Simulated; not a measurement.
The system is K2CuBr2F2.

```
CELL_PARAMETERS angstrom
5.02931 0.00000 0.00000
0.00000 5.02931 0.00000
0.00000 0.00000 6.63486
ATOMIC_POSITIONS crystal
Br 0.50000 0.00000 0.00000
Br 0.00000 0.50000 0.00000
Cu 0.00000 0.00000 0.00000
K 0.50000 0.00000 0.50000
K 0.00000 0.50000 0.50000
F 0.50000 0.50000 0.50000
F 0.00000 0.00000 0.50000
```

The cell comes from a database or a generator and needn't be the stable form of this composition.

| Quantity | Value |
| --- | --- |
| Program | unnamed code |
| Task | single point |
| Functional | PBE |
| Potentials or basis | built-in PAW |
| Cutoff | 420 eV (not typed: the program's choice for these potentials) |
| k mesh | 5 × 5 × 4 |
| Occupations | fermi-dirac, width 0.05 eV |
| Spin | no spin polarisation |

On this cell: pressure 0.9 GPa; largest force under 0.003 eV/Å; band gap on the k mesh none (metal or under the smearing width).

The same run follows on a disturbed copy (atoms moved at random, drawn with an rms of 0.05 Å):

```
Br Cu K F
1.0
     5.02931    0.00000    0.00000
     0.00000    5.02931    0.00000
     0.00000    0.00000    6.63486
Br Cu K F
2 1 2 2
Direct
  0.50129 0.01329 0.99325
  0.99577 0.51282 0.00387
  0.00236 0.00121 0.00471
  0.49289 0.00681 0.50163
  0.99204 0.50716 0.49838
  0.49233 0.50706 0.50476
  0.99918 0.99700 0.49062
```

**Question.** What does the disturbed cell give?

**Answer.** The energy (extrapolated to zero smearing) moves by +1.5 meV/atom; pressure 1.0 GPa; largest force 0.259 eV/Å; band gap on the k mesh none (metal or under the smearing width).

Forces in eV/Å, atoms in the order of the input:
```
Br  -0.007  0.030  0.080
Br   0.007 -0.184 -0.055
Cu  -0.001  0.142  0.080
K    0.111  0.001 -0.070
K    0.005 -0.183  0.056
F    0.003 -0.017  0.001
F   -0.118  0.211 -0.093
```

Stress tensor (GPa, compression positive):
```
0.61 0.01 0.01
0.01 0.79 0.00
0.01 0.00 1.54
```

Caveats: an odd number of electrons without spin polarisation forces a metal; a magnetic or distorted state may lie lower; the run has no spin polarisation; semilocal functionals often make such compounds metallic where correlation or magnetic order opens a gap, which also shifts bond lengths.

Time and hardware: of two timed runs behind this (PBE single point; inputs of 7 atoms), the shorter took 1.8 s of wall time and the longer 5.5 s, on 4 threads of Intel Xeon Platinum 8488C (Sapphire Rapids). Launch command: `dft run input.yaml --threads 4 --pin off --max-ram 10240MiB --backend cpu --events-out ev --progress --plain --runs-dir out`. The hosts were shared, so the times are rough. The program was a development build.
